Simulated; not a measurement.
Molecular dynamics of BaMg$_{2}$

input.yaml

```yaml
crystal:
  lattice:
    - [6.644726, 0.0, 0.0]
    - [-3.322363, 5.754502, 0.0]
    - [0.0, 0.0, 10.582119]
  atoms:
    - { symbol: Ba, position: [0.3333333, 0.6666667, 0.4438448] }
    - { symbol: Ba, position: [0.6666667, 0.3333333, 0.9438448] }
    - { symbol: Ba, position: [0.6666667, 0.3333333, 0.5561552] }
    - { symbol: Ba, position: [0.3333333, 0.6666667, 0.0561552] }
    - { symbol: Mg, position: [0.1610737, 0.3221473, 0.75] }
    - { symbol: Mg, position: [0.8389263, 0.1610737, 0.25] }
    - { symbol: Mg, position: [0.3221473, 0.1610737, 0.25] }
    - { symbol: Mg, position: [0.6778527, 0.8389263, 0.75] }
    - { symbol: Mg, position: [0.0, 0.0, 0.0] }
    - { symbol: Mg, position: [0.0, 0.0, 0.5] }
    - { symbol: Mg, position: [0.8389263, 0.6778527, 0.25] }
    - { symbol: Mg, position: [0.1610737, 0.8389263, 0.75] }
basis:
  ecutwfc: 420.0
kpoints:
  mp_grid: { grid: [2, 2, 1] }
hamiltonian:
  xc: pbe
scf:
  occupations: { method: fermi_dirac, width: 0.17 }
  lower_state_search: "off"
md:
  timestep: 3.0
  n_steps: 300
  ensemble: nvt_langevin
  temperature: 300.0
  initial_velocities: maxwell_boltzmann
  seed: 868268
  friction: 0.02
  temperature_schedule: [{ n_steps: 300, end_temperature: 2000.0 }]
```

Launched with:

```bash
$ dft run input.yaml --threads 1 --pin off --max-ram 3072MiB --backend cpu --events-out ev --progress --plain --runs-dir out
```

It starts from an unrelaxed structure (largest force component 0.09 eV/Å).

Output, in part (step lines):

```
md step     0: t =     0.00 fs  T =   275.0 K (target 300.0 K)  F+E_penalty+E_count = -39190.25256110 eV  E_kin = 0.426558 eV  (8 SCF iters)
md step     1: t =     3.00 fs  T =   278.3 K (target 302.8 K)  F+E_penalty+E_count = -39190.24496155 eV  E_kin = 0.431669 eV  (6 SCF iters)
md step     2: t =     6.00 fs  T =   274.5 K (target 308.5 K)  F+E_penalty+E_count = -39190.23247528 eV  E_kin = 0.425831 eV  (6 SCF iters)
md step     3: t =     9.00 fs  T =   291.6 K (target 314.2 K)  F+E_penalty+E_count = -39190.21380506 eV  E_kin = 0.452261 eV  (6 SCF iters)
md step     4: t =    12.00 fs  T =   270.4 K (target 319.8 K)  F+E_penalty+E_count = -39190.18942312 eV  E_kin = 0.419442 eV  (6 SCF iters)
md step     5: t =    15.00 fs  T =   291.7 K (target 325.5 K)  F+E_penalty+E_count = -39190.16129194 eV  E_kin = 0.452476 eV  (5 SCF iters)
md step     6: t =    18.00 fs  T =   261.1 K (target 331.2 K)  F+E_penalty+E_count = -39190.13124431 eV  E_kin = 0.405033 eV  (6 SCF iters)
md step     7: t =    21.00 fs  T =   243.1 K (target 336.8 K)  F+E_penalty+E_count = -39190.10356802 eV  E_kin = 0.377001 eV  (5 SCF iters)
[... lines left out ...]
md step   299: t =   897.00 fs  T =  2299.6 K (target 1991.5 K)  F+E_penalty+E_count = -39186.83161667 eV  E_kin = 3.567012 eV  (7 SCF iters)
md step   300: t =   900.00 fs  T =  2385.5 K (target 1997.2 K)  F+E_penalty+E_count = -39186.83319692 eV  E_kin = 3.700152 eV  (7 SCF iters)
```

The steps, from the saved trajectory:

| time (fs) | T (K) | potential energy less start (eV) |
| --- | --- | --- |
| 0.0 | 275 | 0.000 |
| 30.0 | 173 | 0.222 |
| 60.0 | 320 | 0.304 |
| 90.0 | 262 | 0.396 |
| 120.0 | 380 | 0.430 |
| 150.0 | 502 | 0.460 |
| 180.0 | 326 | 0.579 |
| 210.0 | 600 | 0.805 |
| 240.0 | 616 | 1.015 |
| 270.0 | 765 | 1.078 |
| 300.0 | 789 | 0.957 |
| 330.0 | 762 | 0.926 |
| 360.0 | 744 | 1.107 |
| 390.0 | 1164 | 1.206 |
| 420.0 | 856 | 1.351 |
| 450.0 | 983 | 1.149 |
| 480.0 | 806 | 1.520 |
| 510.0 | 680 | 1.296 |
| 540.0 | 1466 | 1.139 |
| 570.0 | 1246 | 1.941 |
| 600.0 | 1409 | 2.319 |
| 630.0 | 2058 | 1.814 |
| 660.0 | 1485 | 2.123 |
| 690.0 | 1262 | 2.498 |
| 720.0 | 1334 | 1.948 |
| 750.0 | 1835 | 2.190 |
| 780.0 | 1880 | 2.797 |
| 810.0 | 1434 | 3.799 |
| 840.0 | 1499 | 4.028 |
| 870.0 | 2403 | 3.678 |
| 900.0 | 2385 | 3.419 |

The run went to its last step. The schedule's set-point averaged 1575 K over the second half and the system 1556 K. A run of 0.9 ps of so small a system gives no equilibrium averages. Limits of this set-up: coarse k mesh.

Mean squared displacements from the first frame to the last, about the centre of mass: Ba 0.62 Å², Mg 0.28 Å².

Last frame:

```xyz
12
Lattice="6.6447 0.0000 0.0000 -3.3224 5.7545 0.0000 0.0000 0.0000 10.5821" Properties=species:S:1:pos:R:3
Ba -1.142 4.297 4.700
Ba 3.321 1.548 9.591
Ba 2.545 2.400 6.104
Ba 0.519 4.298 0.793
Mg -0.641 2.502 7.474
Mg 4.786 1.145 2.435
Mg 1.151 1.404 2.439
Mg 1.104 4.796 7.670
Mg -0.030 -0.222 -0.206
Mg -0.540 0.680 5.346
Mg 2.359 3.975 3.125
Mg -2.537 5.355 7.658
```

Run time: 28 min on 1 thread of Arm Neoverse V1, with other jobs on the host, peak memory 0.61 GiB.
